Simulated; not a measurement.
# CsRb3: energies, forces and stress near the listed structure

A set of self-consistent runs on CsRb3 under random distortions, further strains and shifts, swapped elements, distortions that keep the symmetry, other functionals, to map its energy surface near the listed cell.

Computed with an electronic-structure code (DFT PBEsol, scalar-relativistic, plane waves, PAW, unless a step's input says otherwise).

## 1. The starting structure

It takes space group Fm-3m (No. 225, cubic). Conventional cell: a = 11.697 Å, b = 11.697 Å, c = 11.697 Å, α = 90.00°, β = 90.00°, γ = 90.00°.

Structure file:

```cif
data_structure
_symmetry_space_group_name_H-M 'P 1'
_symmetry_Int_Tables_number 1
_cell_length_a 8.2709
_cell_length_b 8.2709
_cell_length_c 8.2709
_cell_angle_alpha 60.000
_cell_angle_beta 60.000
_cell_angle_gamma 60.000
_cell_volume 400.08
loop_
_atom_site_label
_atom_site_type_symbol
_atom_site_fract_x
_atom_site_fract_y
_atom_site_fract_z
_atom_site_occupancy
Cs1 Cs 0.00000 0.00000 0.00000 1
Rb1 Rb 0.25000 0.25000 0.25000 1
Rb2 Rb 0.75000 0.75000 0.75000 1
Rb3 Rb 0.50000 0.50000 0.50000 1
```

The structure comes from the Materials Project (structure only).

## 2. A change within a subgroup

Against the listed cell: strain xx, yy, zz, yz, xz, xy = -1.6, -1.6, -0.1, +0.0, +0.0, +0.0 %.

input.yaml

```yaml
crystal:
  lattice:
    - [0.0, 5.7560695409, 5.8437957813]
    - [5.7560695409, 0.0, 5.8437957813]
    - [5.7560695409, 5.7560695409, 0.0]
  atoms:
    - { symbol: Cs, position: [0.0, 0.0, 0.0] }
    - { symbol: Rb, position: [0.25, 0.25, 0.25] }
    - { symbol: Rb, position: [0.75, 0.75, 0.75] }
    - { symbol: Rb, position: [0.5, 0.5, 0.5] }
basis:
  ecutwfc: 420
kpoints:
  mp_grid: { grid: [6, 6, 6] }
hamiltonian:
  xc: pbesol
scf:
  occupations: { method: gaussian, width: 0.1 }
output:
  forces: true
  stress: true
  eigenvalues: true
```

What it wrote (excerpt; [...] marks lines left out):

```text
Warning: RAYON_NUM_THREADS=1 ignored (pool sized by the plan → 1); use --threads N
[...]
Pseudopotentials: kind: paw
Pseudopotential: Cs, paw, valence charge 9, recommended cutoff 420 eV (normal), Cs.paw
Pseudopotential: Rb, paw, valence charge 9, recommended cutoff 420 eV (normal), Rb.paw
Functional definition: PBEsol
[...]
Crystal: 4 atoms, lattice volume = 387.237 Å³
Basis set: ecut = 420 eV, 7575 PW (Γ), exchange–correlation on 120×120×120 points (8 copies of the dense FFT grid, shifted against one another)
Bands: 22, of which v1, the nominal top of the filled ones, is band 18 counted from 1 (17 counted from 0)
Symmetry: 16 space group operations
Space group: I4/mmm (ITA 139), of the structure as read, at distance tolerance 7.3e-5 Å
k-points: 30 of 216
[...]
SCF iter   1: F=—  HF=-15236.770573 eV  |F-HF|=—  |Δ(HF+E_count)|=         —  Δρ=8.04e-4  dr2=6.77e-3  ethr=1.77e-3  ⟨swp⟩=6.7  Hψ=3145  notcnv=0
[...]
SCF iter   7: F=-15236.769098 eV  HF=-15236.769098 eV  |F-HF|=1.29e-8  |Δ(HF+E_count)|=   3.51e-7  Δρ=1.71e-6  dr2=1.49e-8  ethr=2.78e-10  ⟨swp⟩=9.8  Hψ=3596  notcnv=0
[...]
SCF converged after 7 iterations
Free energy (F): -15236.769098 eV
[...]
E sigma→0 (E₀):  -15236.757062 eV
Entropy (-TS):   -0.024073 eV (-6.018 meV/atom)
Fermi energy:    1.957299 eV
[...]
--- Forces (eV/Å), atoms counted from 1 ---
  atom   1  Cs    -0.00000000     0.00000000    -0.00000000
  atom   2  Rb    -0.00000000    -0.00000000     0.00000000
  atom   3  Rb    -0.00000000    -0.00000000     0.00000000
  atom   4  Rb     0.00000000     0.00000000     0.00000000
[...]
--- Stress (GPa, compression-positive) ---
       -0.144571       0.000000       0.000000
        0.000000      -0.144571       0.000000
        0.000000       0.000000      -0.149332
  P = ⅓ Tr σ = -0.1462 GPa (-1.462 kbar)
--- Band table (eV; the first three rows and the last of 30) ---
  k-point 0: bands = ["-26.9094", "-26.9088", "-26.8807", "-21.8560", "-11.0056", "-11.0039", "-11.0039", "-11.0033", "-11.0033", "-11.0026", "-10.9578", "-10.9578", "-10.9569", "-8.6397", "-8.6395", "-8.6395", "0.0695", "2.9869", "3.0030", "3.0030", "3.0081", "3.0447"]
[...]
```

Run time: 13 s. Hardware: 1 thread of an x86-64 CPU, shared host; peak memory 0.68 GiB.

## 3. Random moves and strain, cell strained

What differs from the listed cell: strain xx, yy, zz, yz, xz, xy = -2.8, -2.9, +0.0, -2.1, +0.5, -3.0 %; atoms moved by 0.10 Å root mean square, at most 0.14 Å.

input.yaml

```yaml
crystal:
  lattice:
    - [-0.1487837038, 5.5572233959, 5.7283480489]
    - [5.7132006514, -0.2975089234, 5.8770732685]
    - [5.5110793934, 5.5038273575, -0.0953876654]
  atoms:
    - { symbol: Cs, position: [0.0092606271, -0.0049466385, 0.0122546002] }
    - { symbol: Rb, position: [0.2476044796, 0.244200139, 0.2539720157] }
    - { symbol: Rb, position: [0.7390106997, 0.7630411379, 0.7386447887] }
    - { symbol: Rb, position: [0.5041241936, 0.4977053616, 0.4951285955] }
basis:
  ecutwfc: 420
kpoints:
  mp_grid: { grid: [6, 6, 6] }
hamiltonian:
  xc: pbesol
scf:
  occupations: { method: gaussian, width: 0.1 }
output:
  forces: true
  stress: true
  eigenvalues: true
  populations: true
```

What it wrote (excerpt; [...] marks lines left out):

```text
Warning: RAYON_NUM_THREADS=1 ignored (pool sized by the plan → 1); use --threads N
[...]
[... 4 set-up lines as earlier in the session ...]
[...]
Crystal: 4 atoms, lattice volume = 377.347 Å³
Basis set: ecut = 420 eV, 7361 PW (Γ), exchange–correlation on 108×120×108 points (8 copies of the dense FFT grid, shifted against one another)
Bands: 22, of which v1, the nominal top of the filled ones, is band 18 counted from 1 (17 counted from 0)
Symmetry: 1 space group operations
Space group: P1 (ITA 1), of the structure as read, at distance tolerance 7.2e-5 Å
k-points: 112 of 216 (time reversal used)
[...]
SCF converged after 7 iterations
Free energy (F): -15236.755950 eV
[...]
E sigma→0 (E₀):  -15236.744358 eV
Entropy (-TS):   -0.023184 eV (-5.796 meV/atom)
Fermi energy:    2.064420 eV
[...]
--- Forces (eV/Å), atoms counted from 1 ---
  atom   1  Cs    -0.02717364    -0.06926416    -0.02037066
  atom   2  Rb     0.01452081     0.01503019     0.03198345
  atom   3  Rb    -0.00050001     0.05967201    -0.00333138
  atom   4  Rb     0.01315219    -0.00543996    -0.00828192
[...]
--- Stress (GPa, compression-positive) ---
       -0.070037       0.094869      -0.003344
        0.094869      -0.082944       0.069286
       -0.003344       0.069286      -0.070919
  P = ⅓ Tr σ = -0.0746 GPa (-0.746 kbar)
--- Band table (eV; the first three rows and the last of 112) ---
[... band rows left out ...]
[...]
--- Löwdin populations: 4 sites ---
  site symbol       q [e]
     0     Cs      8.8062
     1     Rb      9.0341
     2     Rb      9.0334
     3     Rb      9.0135
  spilling = 0.003130 (of n_electrons = 36.000000)
```

It took 72 s on 1 thread of an x86-64 CPU, shared host; peak memory 1 GiB.

By site:

```csv
atom,Löwdin electrons
Cs1,8.81
Rb2,9.03
Rb3,9.03
Rb4,9.01
```

Sizes of the forces (eV/Å): Cs1 0.08, Rb2 0.04, Rb3 0.06, Rb4 0.02.

## 4. A distortion that keeps the symmetry

What differs from the listed cell: strain xx, yy, zz, yz, xz, xy = +2.9, +2.9, +2.9, +0.0, +0.0, +0.0 %.

input.yaml

```yaml
crystal:
  lattice:
    - [0.0, 6.0167334433, 6.0167334433]
    - [6.0167334433, 0.0, 6.0167334433]
    - [6.0167334433, 6.0167334433, 0.0]
  atoms:
    - { symbol: Cs, position: [0.0, 0.0, 0.0] }
    - { symbol: Rb, position: [0.25, 0.25, 0.25] }
    - { symbol: Rb, position: [0.75, 0.75, 0.75] }
    - { symbol: Rb, position: [0.5, 0.5, 0.5] }
basis:
  ecutwfc: 420
kpoints:
  mp_grid: { grid: [6, 6, 6] }
hamiltonian:
  xc: pbesol
scf:
  occupations: { method: gaussian, width: 0.1 }
output:
  forces: true
  stress: true
  eigenvalues: true
```

What it wrote (excerpt; [...] marks lines left out):

```text
Warning: RAYON_NUM_THREADS=1 ignored (pool sized by the plan → 1); use --threads N
[...]
[... 4 set-up lines as earlier in the session ...]
[...]
Crystal: 4 atoms, lattice volume = 435.625 Å³
Basis set: ecut = 420 eV, 8609 PW (Γ), exchange–correlation on 120×120×120 points (8 copies of the dense FFT grid, shifted against one another)
Bands: 22, of which v1, the nominal top of the filled ones, is band 18 counted from 1 (17 counted from 0)
Symmetry: 48 space group operations
Space group: Fm-3m (ITA 225), of the structure as read, at distance tolerance 7.6e-5 Å
k-points: 16 of 216
[...]
SCF iter   1: F=—  HF=-15236.692466 eV  |F-HF|=—  |Δ(HF+E_count)|=         —  Δρ=7.50e-4  dr2=4.78e-3  ethr=1.77e-3  ⟨swp⟩=6.9  Hψ=1687  notcnv=0
[...]
SCF iter   7: F=-15236.691938 eV  HF=-15236.691938 eV  |F-HF|=3.02e-8  |Δ(HF+E_count)|=   2.51e-7  Δρ=2.03e-6  dr2=2.49e-8  ethr=2.78e-10  ⟨swp⟩=10.0  Hψ=1826  notcnv=0
[...]
SCF converged after 7 iterations
Free energy (F): -15236.691938 eV
[...]
E sigma→0 (E₀):  -15236.679540 eV
Entropy (-TS):   -0.024796 eV (-6.199 meV/atom)
Fermi energy:    1.502431 eV
[...]
--- Forces (eV/Å), atoms counted from 1 ---
  atom   1  Cs    -0.00000000     0.00000000     0.00000000
  atom   2  Rb     0.00000000     0.00000000     0.00000000
  atom   3  Rb    -0.00000000     0.00000000    -0.00000000
  atom   4  Rb     0.00000000    -0.00000000     0.00000000
[...]
--- Stress (GPa, compression-positive) ---
       -0.344939      -0.000000       0.000000
       -0.000000      -0.344939      -0.000000
       -0.000000       0.000000      -0.344939
  P = ⅓ Tr σ = -0.3449 GPa (-3.449 kbar)
--- Band table (eV; the first three rows and the last of 16) ---
[... band rows left out ...]
[...]
```

It took 7.7 s on 1 thread of an x86-64 CPU, shared host; peak memory 0.64 GiB.

## 5. Substitution of an element, cell strained: Cs → Na, first probe

What differs from the listed cell: Na takes all sites of Cs, and lengths are scaled by 0.948 as a first guess of the size; strain xx, yy, zz, yz, xz, xy = +2.8, +2.8, +2.8, +0.0, +0.0, +0.0 %.

input.yaml

```yaml
crystal:
  lattice:
    - [0.0, 5.6988147383, 5.6988147383]
    - [5.6988147383, 0.0, 5.6988147383]
    - [5.6988147383, 5.6988147383, 0.0]
  atoms:
    - { symbol: Na, position: [0.0, 0.0, 0.0] }
    - { symbol: Rb, position: [0.25, 0.25, 0.25] }
    - { symbol: Rb, position: [0.75, 0.75, 0.75] }
    - { symbol: Rb, position: [0.5, 0.5, 0.5] }
basis:
  ecutwfc: 420
kpoints:
  mp_grid: { grid: [4, 4, 4] }
hamiltonian:
  xc: pbesol
scf:
  occupations: { method: gaussian, width: 0.1 }
output:
  forces: true
  stress: true
  eigenvalues: true
```

What it wrote (excerpt; [...] marks lines left out):

```text
Warning: RAYON_NUM_THREADS=1 ignored (pool sized by the plan → 1); use --threads N
[...]
[... 1 set-up line as earlier in the session ...]
Pseudopotential: Na, paw, valence charge 9, recommended cutoff 420 eV (normal), Na.paw
[... 2 set-up lines as earlier in the session ...]
[...]
Crystal: 4 atoms, lattice volume = 370.155 Å³
Basis set: ecut = 420 eV, 7239 PW (Γ), exchange–correlation on 108×108×108 points (8 copies of the dense FFT grid, shifted against one another)
Bands: 22, of which v1, the nominal top of the filled ones, is band 18 counted from 1 (17 counted from 0)
[... 1 set-up line as earlier in the session ...]
Space group: Fm-3m (ITA 225), of the structure as read, at distance tolerance 7.2e-5 Å
k-points: 8 of 64
[...]
SCF iter   1: F=—  HF=-11126.558106 eV  |F-HF|=—  |Δ(HF+E_count)|=         —  Δρ=8.37e-4  dr2=3.43e-3  ethr=1.77e-3  ⟨swp⟩=7.4  Hψ=804  notcnv=0
[...]
SCF iter   7: F=-11126.558000 eV  HF=-11126.558000 eV  |F-HF|=6.22e-9  |Δ(HF+E_count)|=   2.36e-7  Δρ=2.02e-6  dr2=1.72e-8  ethr=2.78e-10  ⟨swp⟩=6.2  Hψ=870  notcnv=0
[...]
SCF converged after 7 iterations
Free energy (F): -11126.558000 eV
[...]
E sigma→0 (E₀):  -11126.552065 eV
Entropy (-TS):   -0.011868 eV (-2.967 meV/atom)
Fermi energy:    1.173366 eV
[...]
--- Forces (eV/Å), atoms counted from 1 ---
  atom   1  Na    -0.00000000    -0.00000000    -0.00000000
  atom   2  Rb    -0.00000000     0.00000000    -0.00000000
  atom   3  Rb    -0.00000000     0.00000000    -0.00000000
  atom   4  Rb    -0.00000000     0.00000000     0.00000000
[...]
--- Stress (GPa, compression-positive) ---
       -0.571722       0.000000      -0.000000
        0.000000      -0.571722       0.000000
       -0.000000      -0.000000      -0.571722
  P = ⅓ Tr σ = -0.5717 GPa (-5.717 kbar)
--- Band table (eV; the first three rows and the last of 8) ---
[... band rows left out ...]
[...]
```

Run time: 4.5 s. Hardware: 1 thread of an x86-64 CPU, shared host; peak memory 0.51 GiB.

## 6. Substitution of an element, cell strained: Cs → Na

Changes to input.yaml since step 5:

```diff
@@ -13,3 +13,3 @@
 kpoints:
-  mp_grid: { grid: [4, 4, 4] }
+  mp_grid: { grid: [6, 6, 6] }
 hamiltonian:
```

What it wrote (excerpt; [...] marks lines left out):

```text
Warning: RAYON_NUM_THREADS=1 ignored (pool sized by the plan → 1); use --threads N
[...]
[... 4 set-up lines as earlier in the session ...]
[...]
Crystal: 4 atoms, lattice volume = 370.155 Å³
Basis set: ecut = 420 eV, 7239 PW (Γ), exchange–correlation on 108×108×108 points (8 copies of the dense FFT grid, shifted against one another)
Bands: 22, of which v1, the nominal top of the filled ones, is band 18 counted from 1 (17 counted from 0)
[... 2 set-up lines as earlier in the session ...]
k-points: 16 of 216
[...]
SCF iter   1: F=—  HF=-11126.552520 eV  |F-HF|=—  |Δ(HF+E_count)|=         —  Δρ=8.17e-4  dr2=3.67e-3  ethr=1.77e-3  ⟨swp⟩=7.6  Hψ=1585  notcnv=0
[...]
SCF iter   8: F=-11126.551621 eV  HF=-11126.551621 eV  |F-HF|=1.67e-9  |Δ(HF+E_count)|=   4.19e-8  Δρ=1.08e-6  dr2=7.91e-9  ethr=2.78e-10  ⟨swp⟩=7.9  Hψ=1622  notcnv=0
[...]
SCF converged after 8 iterations
Free energy (F): -11126.551621 eV
[...]
E sigma→0 (E₀):  -11126.540515 eV
Entropy (-TS):   -0.022213 eV (-5.553 meV/atom)
Fermi energy:    1.166913 eV
[...]
--- Forces (eV/Å), atoms counted from 1 ---
  atom   1  Na    -0.00000000     0.00000000    -0.00000000
  atom   2  Rb     0.00000000     0.00000000     0.00000000
  atom   3  Rb     0.00000000     0.00000000     0.00000000
  atom   4  Rb    -0.00000000    -0.00000000    -0.00000000
[...]
--- Stress (GPa, compression-positive) ---
       -0.573530      -0.000000      -0.000000
        0.000000      -0.573530       0.000000
       -0.000000       0.000000      -0.573530
  P = ⅓ Tr σ = -0.5735 GPa (-5.735 kbar)
--- Band table (eV; the first three rows and the last of 16) ---
[... band rows left out ...]
[...]
```

Run time: 8.7 s. Hardware: 1 thread of an x86-64 CPU, shared host; peak memory 0.55 GiB.

## 7. A change within the space group

Against the listed cell: strain xx, yy, zz, yz, xz, xy = +4.7, +4.7, +4.7, +0.0, +0.0, +0.0 %.

input.yaml

```yaml
crystal:
  lattice:
    - [0.0, 6.125338529, 6.125338529]
    - [6.125338529, 0.0, 6.125338529]
    - [6.125338529, 6.125338529, 0.0]
  atoms:
    - { symbol: Cs, position: [0.0, 0.0, 0.0] }
    - { symbol: Rb, position: [0.25, 0.25, 0.25] }
    - { symbol: Rb, position: [0.75, 0.75, 0.75] }
    - { symbol: Rb, position: [0.5, 0.5, 0.5] }
basis:
  ecutwfc: 420
kpoints:
  mp_grid: { grid: [6, 6, 6] }
hamiltonian:
  xc: pbesol
scf:
  occupations: { method: gaussian, width: 0.1 }
output:
  forces: true
  stress: true
  eigenvalues: true
  populations: true
```

What it wrote (excerpt; [...] marks lines left out):

```text
Warning: RAYON_NUM_THREADS=1 ignored (pool sized by the plan → 1); use --threads N
[...]
[... 4 set-up lines as earlier in the session ...]
[...]
Crystal: 4 atoms, lattice volume = 459.643 Å³
Basis set: ecut = 420 eV, 9089 PW (Γ), exchange–correlation on 120×120×120 points (8 copies of the dense FFT grid, shifted against one another)
Bands: 22, of which v1, the nominal top of the filled ones, is band 18 counted from 1 (17 counted from 0)
[... 1 set-up line as earlier in the session ...]
Space group: Fm-3m (ITA 225), of the structure as read, at distance tolerance 7.7e-5 Å
k-points: 16 of 216
[...]
SCF iter   1: F=—  HF=-15236.635733 eV  |F-HF|=—  |Δ(HF+E_count)|=         —  Δρ=7.48e-4  dr2=5.16e-3  ethr=1.77e-3  ⟨swp⟩=6.9  Hψ=1689  notcnv=0
[...]
SCF converged after 7 iterations
Free energy (F): -15236.635403 eV
[...]
E sigma→0 (E₀):  -15236.622744 eV
Entropy (-TS):   -0.025318 eV (-6.329 meV/atom)
Fermi energy:    1.313513 eV
[...]
--- Forces (eV/Å), atoms counted from 1 ---
  atom   1  Cs    -0.00000000     0.00000000     0.00000000
  atom   2  Rb     0.00000000     0.00000000    -0.00000000
  atom   3  Rb     0.00000000    -0.00000000     0.00000000
  atom   4  Rb     0.00000000     0.00000000    -0.00000000
[...]
--- Stress (GPa, compression-positive) ---
       -0.406119       0.000000      -0.000000
        0.000000      -0.406119      -0.000000
       -0.000000       0.000000      -0.406119
  P = ⅓ Tr σ = -0.4061 GPa (-4.061 kbar)
--- Band table (eV; the first three rows and the last of 16) ---
[... band rows left out ...]
[...]
--- Löwdin populations: 4 sites ---
  site symbol       q [e]
     0     Cs      8.8194
     1     Rb      9.0248
     2     Rb      9.0248
     3     Rb      8.9907
  spilling = 0.003896 (of n_electrons = 36.000000)
```

It took 8.9 s on 1 thread of an x86-64 CPU, shared host; peak memory 0.64 GiB.

Site by site:

```csv
atom,Löwdin electrons
Cs1,8.82
Rb2,9.02
Rb3,9.02
Rb4,8.99
```

## 8. Another functional, on a distorted cell: LDA

What differs from the listed cell: strain xx, yy, zz, yz, xz, xy = +4.8, +4.8, +4.8, +0.0, +0.0, +0.0 %.

Changes to input.yaml since step 7:

```diff
@@ -2,5 +2,5 @@
   lattice:
-    - [0.0, 6.125338529, 6.125338529]
-    - [6.125338529, 0.0, 6.125338529]
-    - [6.125338529, 6.125338529, 0.0]
+    - [0.0, 6.1293154519, 6.1293154519]
+    - [6.1293154519, 0.0, 6.1293154519]
+    - [6.1293154519, 6.1293154519, 0.0]
   atoms:
@@ -15,3 +15,3 @@
 hamiltonian:
-  xc: pbesol
+  xc: lda
 scf:
@@ -22,2 +22 @@
   eigenvalues: true
-  populations: true
```

What it wrote (excerpt; [...] marks lines left out):

```text
Warning: RAYON_NUM_THREADS=1 ignored (pool sized by the plan → 1); use --threads N
[...]
[... 3 set-up lines as earlier in the session ...]
Functional definition: SPW92
[...]
Crystal: 4 atoms, lattice volume = 460.538 Å³
Basis set: ecut = 420 eV, 9089 PW (Γ)
Bands: 22, of which v1, the nominal top of the filled ones, is band 18 counted from 1 (17 counted from 0)
[... 2 set-up lines as earlier in the session ...]
k-points: 16 of 216
[...]
SCF iter   1: F=—  HF=-15016.827445 eV  |F-HF|=—  |Δ(HF+E_count)|=         —  Δρ=2.39e-3  dr2=1.83e-2  ethr=1.77e-3  ⟨swp⟩=6.9  Hψ=1698  notcnv=0
[...]
SCF iter   8: F=-15016.823158 eV  HF=-15016.823158 eV  |F-HF|=9.80e-9  |Δ(HF+E_count)|=   1.55e-9  Δρ=1.65e-6  dr2=2.14e-8  ethr=2.78e-10  ⟨swp⟩=9.3  Hψ=1692  notcnv=0
[...]
SCF converged after 8 iterations
Free energy (F): -15016.823158 eV
[...]
E sigma→0 (E₀):  -15016.810565 eV
Entropy (-TS):   -0.025187 eV (-6.297 meV/atom)
Fermi energy:    1.160676 eV
[...]
--- Forces (eV/Å), atoms counted from 1 ---
  atom   1  Cs    -0.00000000     0.00000000     0.00000000
  atom   2  Rb     0.00000000     0.00000000     0.00000000
  atom   3  Rb    -0.00000000    -0.00000000    -0.00000000
  atom   4  Rb     0.00000000     0.00000000     0.00000000
[...]
--- Stress (GPa, compression-positive) ---
       -0.592334      -0.000000       0.000000
        0.000000      -0.592334      -0.000000
        0.000000      -0.000000      -0.592334
  P = ⅓ Tr σ = -0.5923 GPa (-5.923 kbar)
--- Band table (eV; the first three rows and the last of 16) ---
  k-point 0: bands = ["-27.8324", "-27.8304", "-27.8302", "-22.8249", "-11.9087", "-11.9087", "-11.9087", "-11.9015", "-11.9015", "-11.9015", "-11.8866", "-11.8866", "-11.8866", "-9.5440", "-9.5440", "-9.5440", "-0.5255", "2.2071", "2.2071", "2.2071", "2.3525", "2.3525"]
[...]
```

Run time: 11 s. Hardware: 1 thread of an x86-64 CPU, shared host; peak memory 0.58 GiB.

## 9. Summary of results

| step | case | energy (meV/atom) | pressure (GPa) | largest force (eV/Å) | gap on the mesh (eV) |
| --- | --- | --- | --- | --- | --- |
| 2 | a change within a subgroup | +0.0 | -0.1 | 0.00 | 0.00 |
| 3 | random moves and strain, cell strained | +3.2 | -0.1 | 0.08 | 0.00 |
| 4 | a distortion that keeps the symmetry | +19.4 | -0.3 | 0.00 | 0.00 |
| 6 | substitution of an element, cell strained: Cs → Na | n/a | -0.6 | 0.00 | 0.00 |
| 7 | a change within the space group | +33.6 | -0.4 | 0.00 | 0.00 |
| 8 | another functional, on a distorted cell: LDA | n/a | -0.6 | 0.00 | 0.00 |

Energies are counted from step 2, with the smearing taken to zero. Other atoms or functionals have another zero of energy (n/a). A gap of 0.00 means none on the mesh at this level.

**Reading.** Among the distorted cells of the listed formula and level the largest force, 0.08 eV/Å, acts on Cs1 in step 3. The pressure is -0.1 GPa in the smallest cell and -0.4 GPa in the largest; between them shape and moved atoms count too. The distorted cells of the listed formula and level show no gap on the mesh.
